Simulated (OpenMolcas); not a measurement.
# Pt⁶⁺ among point charges: CASSCF and CASPT2 levels and susceptibility

Aim: the splitting of the states of Pt⁶⁺ in the field of 5 point charges, its lowest levels with spin-orbit coupling and its magnetic susceptibility.

Program: OpenMolcas 26.06. Level of theory: state-averaged CASSCF and CASPT2, spin-orbit coupling by RASSI with atomic mean-field integrals. These are calculated values, not measurements, unless marked.

## Step 1: The system

| Item | Value |
| --- | --- |
| Species | Pt⁶⁺ (platinum, Z = 78, 72 electrons) |
| Basis | ANO-RCC-VDZP [7s6p4d2f], 59 functions |
| Scalar Hamiltonian | DKH2, point nucleus |
| Inactive shells | 1s 2s 2p 3s 3p 3d 4s 4p 4d 4f 5s 5p |
| Active space | 4 electrons in 5 orbitals (5d) |
| Some configurations of this space | 5d4 |
| Orbitals | optimised for each spin and parity, averaged over all roots |

The outer shells:

5d4
```
5d [↑ ][↑ ][↑ ][↑ ][  ]
```

The ion sits among 5 point charges of -2 e arranged as a square pyramid (C4v), 1.92 Å from the ion, with the axial distance 1.843 Å.

The work runs as a chain of OpenMolcas steps in one folder; each step below is one input file. Labels, J, g values, rates, χT and fits are worked out afterwards by a script from the matrices that RASSI stores.

## Step 2: One- and two-electron integrals

Contents of a.inp:

```
&GATEWAY
Coord
1

Pt 0.0 0.0 0.0
Basis=ANO-RCC-VDZP
Group=NoSym
NoMove
AngMom=0.0 0.0 0.0
AMFI
XField
5 Angstrom 0
1.920000 0.000000 0.000000 -2.000000
0.000000 1.920000 0.000000 -2.000000
-1.920000 0.000000 0.000000 -2.000000
0.000000 -1.920000 0.000000 -2.000000
0.000000 0.000000 1.843200 -2.000000
&SEWARD
```

Started as:

```console
> OMP_NUM_THREADS=1 MOLCAS_MEM=1689 MOLCAS_PROJECT=a pymolcas a.inp > a.log
```

The log of the run:

```text
Basis set label: PT.ANO-RCC...7S6P4D2F.

      Electronic valence basis set:
      ------------------
      Associated Effective Charge  78.000000 au
      Associated Actual Charge     78.000000 au
      Nuclear Model: Point charge

      Shell  nPrim  nBasis  Cartesian Spherical Contaminant
         s      24       7        X
         p      21       6        X
         d      15       4                 X
         f      11       2                 X
                  Relativistic Douglas-Kroll-Hess integrals:
                    - DKH order of Hamiltonian: 2
                    - DKH order of Properties : 0
                  Atomic mean-field integrals
```

## Step 3: CASSCF: quintets, 5 roots

Contents of a.inp:

```
&RASSCF
FileOrb=start.orb
Symmetry=1
Spin=5
nActEl=4 0 0
Inactive=34
Ras2=5
CIRoot=5 5 1
SDav=5
CIMx=300
Iter=120 100
PrWF=0.3
OrbListing=Nothing
MaxOrb=0
>>> COPY $Project.JobIph JOB001
```

start.orb holds the contracted functions of the basis, ordered by shell, or the orbitals of the step before.

The log of the run, cut to the lines that bear on the results:

```text
[...]
      Number of active orbitals                  5
[...]
      Spin quantum number                      2.0
[...]
      Active orbitals                            5
[...]
      Number of CSFs                             5
      Number of root(s) required                 5
[...]
      Convergence after  7 iterations
[...]
      Natural orbitals and occupation numbers for root  1
      sym 1:   1.000000   1.000000   1.000000   1.000000   0.000000
      Natural orbitals and occupation numbers for root  2
      sym 1:   0.000000   1.000000   1.000000   1.000000   1.000000
      Natural orbitals and occupation numbers for root  3
      sym 1:   1.000000   1.000000   0.000000   1.000000   1.000000
::    RASSCF root number  1 Total energy: -18404.26360678
::    RASSCF root number  2 Total energy: -18404.23009299
::    RASSCF root number  3 Total energy: -18404.20755854
::    RASSCF root number  4 Total energy: -18404.19969869
::    RASSCF root number  5 Total energy: -18404.19969869
```

## Step 4: Reference wave functions, triplets, 45 roots

Contents of a.inp:

```
&RASSCF
FileOrb=start.orb
Symmetry=1
Spin=3
nActEl=4 0 0
Inactive=34
Ras2=5
CIRoot=45 45 1
SDav=45
CIMx=300
Iter=120 100
PrWF=0.3
OrbListing=Nothing
MaxOrb=0
>>> COPY $Project.JobIph JOB002
```

The log of the run, cut to the lines that bear on the results:

```text
[...]
      Number of active orbitals                  5
[...]
      Spin quantum number                      1.0
[...]
      Active orbitals                            5
[...]
      Number of CSFs                            45
      Number of root(s) required                45
[...]
      Convergence after  7 iterations
[...]
      Natural orbitals and occupation numbers for root  1
      sym 1:   0.032408   1.736089   0.984281   0.244198   1.003024
      Natural orbitals and occupation numbers for root  2
      sym 1:   0.032408   0.244198   1.003024   1.736089   0.984281
      Natural orbitals and occupation numbers for root  3
      sym 1:   0.033184   0.990070   0.990070   0.976900   1.009775
::    RASSCF root number  1 Total energy: -18404.16663013
::    RASSCF root number  2 Total energy: -18404.16663013
::    RASSCF root number  3 Total energy: -18404.16041014
[...]
::    RASSCF root number 27 Total energy: -18404.09200031
::    RASSCF root number 28 Total energy: -18404.08120926
::    RASSCF root number 29 Total energy: -18404.07398858
::    RASSCF root number 30 Total energy: -18404.07398858
```

## Step 5: Reference wave functions, singlets, 50 roots

Contents of a.inp:

```
&RASSCF
FileOrb=start.orb
Symmetry=1
Spin=1
nActEl=4 0 0
Inactive=34
Ras2=5
CIRoot=50 50 1
SDav=50
CIMx=300
Iter=120 100
PrWF=0.3
OrbListing=Nothing
MaxOrb=0
>>> COPY $Project.JobIph JOB003
```

Started as:

```console
> OMP_NUM_THREADS=1 MOLCAS_MEM=1689 MOLCAS_PROJECT=a pymolcas a.inp > a.log
```

The log of the run, cut to the lines that bear on the results:

```text
[...]
      Number of active orbitals                  5
[...]
      Spin quantum number                      0.0
[...]
      Active orbitals                            5
[...]
      Number of CSFs                            50
      Number of root(s) required                50
[...]
      Convergence after  7 iterations
[...]
      Natural orbitals and occupation numbers for root  1
      sym 1:   0.243203   1.606837   0.113436   1.606837   0.429687
      Natural orbitals and occupation numbers for root  2
      sym 1:   1.017007   1.674959   0.054098   0.974815   0.279122
      Natural orbitals and occupation numbers for root  3
      sym 1:   0.279122   1.674959   0.054098   0.974815   1.017007
::    RASSCF root number  1 Total energy: -18404.12515813
::    RASSCF root number  2 Total energy: -18404.12149409
::    RASSCF root number  3 Total energy: -18404.12149409
[...]
::    RASSCF root number 27 Total energy: -18404.03532931
::    RASSCF root number 28 Total energy: -18404.03037897
::    RASSCF root number 29 Total energy: -18404.02229469
::    RASSCF root number 30 Total energy: -18404.02229469
```

## Step 6: RASSI: spin-orbit coupling between the states

Contents of a.inp:

```
&RASSI
NrOfJobIphs=3 5 45 50
1 2 3 4 5
1 2 3 4 5 6 7 8 9 10 11 12 13 14 15 16 17 18 19 20 21 22 23 24 25 26 27
28 29 30 31 32 33 34 35 36 37 38 39 40 41 42 43 44 45
1 2 3 4 5 6 7 8 9 10 11 12 13 14 15 16 17 18 19 20 21 22 23 24 25 26 27
28 29 30 31 32 33 34 35 36 37 38 39 40 41 42 43 44 45 46 47 48 49 50
IphNames
JOB001
JOB002
JOB003
EJob
SpinOrbit
DIPRint=1.0
SOCoupling=1000.0
Subsets=2
Property=9
'ANGMOM' 1 'ANGMOM' 2 'ANGMOM' 3 'MLTPL  1' 1 'MLTPL  1' 2 'MLTPL  1' 3
'AMFI' 1 'AMFI' 2 'AMFI' 3
SOProperty=3
'ANGMOM' 1 'ANGMOM' 2 'ANGMOM' 3
```

The log of the run, cut to the lines that bear on the results:

```text
SPIN-FREE ENERGIES:
  (Shifted by EMIN (a.u.) =     -18404.2636067787)
 SF State       Relative EMIN(au)   Rel lowest level(eV)    D:o, cm**(-1)      L_eff
     1             0.0000000000        0.0000000000              0.0000         2.0
     2             0.0335137914        0.9119567231           7355.4270         2.0
     3             0.0560482354        1.5251501805          12301.1658         2.0
     4             0.0639080886        1.7390276818          14026.2042         2.0
     5             0.0639080886        1.7390276818          14026.2042         2.0
     6             0.0969766537        2.6388691806          21283.9153         4.3
     7             0.0969766537        2.6388691806          21283.9153         4.3
     8             0.1031966433        2.8081237213          22649.0453         4.7
     9             0.1041244603        2.8333709073          22852.6775         4.5
    10             0.1136783560        3.0933456516          24949.5153         4.5
[...]
Eigenvalues of complex Hamiltonian:
   -----------------------------------
  (Shifted by EMIN (a.u.) =     -18404.2636067787)
 SO State       Relative EMIN(au)   Rel lowest level(eV)    D:o, cm**(-1)     J-value
     1            -0.0697848120        0.0000000000              0.0000         0.6
     2            -0.0494455514        0.5534594779           4463.9517         1.2
     3            -0.0346693317        0.9555408994           7706.9571         1.5
     4            -0.0346693317        0.9555408994           7706.9571         1.5
     5            -0.0233015520        1.2648739433          10201.8964         2.0
     6            -0.0049577578        1.7640340111          14227.8938         1.8
     7            -0.0002576065        1.8919316447          15259.4578         1.5
     8            -0.0002576065        1.8919316448          15259.4578         1.5
     9             0.0034633355        1.9931836338          16076.1102         1.9
    10             0.0082762165        2.1241487986          17132.4155         2.1
    11             0.0082762165        2.1241487986          17132.4155         2.1
[...]
```

These steps took 26 s in all on 1 thread of Arm Neoverse V1, shared host.

Spin-free states:

```csv
state,degeneracy,E (cm-1),free-ion L (%)
quintet,1,0,D (100)
quintet,1,7355,D (100)
quintet,1,12301,D (100)
quintet,2,14026,D (100)
triplet,2,21284,H (59)
triplet,1,22649,H (74)
triplet,1,22853,H (71)
triplet,1,24950,H (53)
triplet,2,26325,H (40)
triplet,1,27231,F (58)
triplet,1,28205,P (50)
triplet,2,28459,P (45)
triplet,1,29525,H (86)
triplet,1,29925,H (77)
singlet,1,30386,I (80)
triplet,2,30407,H (32)
triplet,1,30596,F (71)
singlet,2,31190,I (78)
singlet,1,32445,I (88)
triplet,1,33106,G (62)
triplet,2,33623,H (51)
triplet,2,34633,F (55)
singlet,1,34833,G (43)
triplet,1,35325,G (44)
```

With spin-orbit coupling:

```csv
E (cm-1),Degeneracy,2S+1,g
0.0,1,5,
4464,1,5,
7707,2,5,0.00 0.00 0.25
10202,1,5,
14228,1,5,
15259,2,5,0.00 0.00 1.76
16076,1,5,
17132,2,5,0.00 0.00 4.68
19391,1,5,
19402,1,5,
20550,1,5,
21151,1,5,
22406,2,5,0.00 0.00 3.08
22524,1,5,
22653,1,3,
22931,1,3,
23213,2,3,0.00 0.00 1.93
24290,1,5,
25247,2,5,0.00 0.00 6.53
27767,1,5,
28832,2,3,0.00 0.00 5.75
30163,1,3,
30550,1,3,
30876,2,3,0.00 0.00 0.67
```

The table of states holds 24 of 76 computed; the rest, higher up, is left out. Principal g values are given for doublets only; a zero marks a field direction without first-order Zeeman splitting.

Powder χT (cm³ K/mol): 0.00 at 2 K, 0.00 at 5 K, 0.00 at 10 K, 0.00 at 20 K, 0.01 at 50 K, 0.02 at 100 K, 0.03 at 150 K, 0.04 at 200 K, 0.05 at 250 K, 0.06 at 300 K.

Orbitals of the lowest block (energies include the constant potential of the surroundings):

```csv
shell,space,energy (hartree),mean occupation,⟨r²⟩ (bohr²)
1s,inactive,-2890.6681,2.000,0.000375
2s,inactive,-514.0784,2.000,0.00612
2p,inactive,-447.8444,6.000,0.00512
3s,inactive,-123.5618,2.000,0.0398
3p,inactive,-103.8139,6.000,0.0407
3d,inactive,-81.3073,10.000,0.0340
4s,inactive,-28.1957,2.000,0.195
4p,inactive,-21.5670,6.000,0.220
4d,inactive,-13.1342,10.000,0.253
4f,inactive,-3.7741,14.000,0.314
5s,inactive,-4.7300,2.000,1.03
5p,inactive,-2.8033,6.000,1.28
5d,RAS2,,4.000,2.06
```

(Part 1 of 2 ends here.)
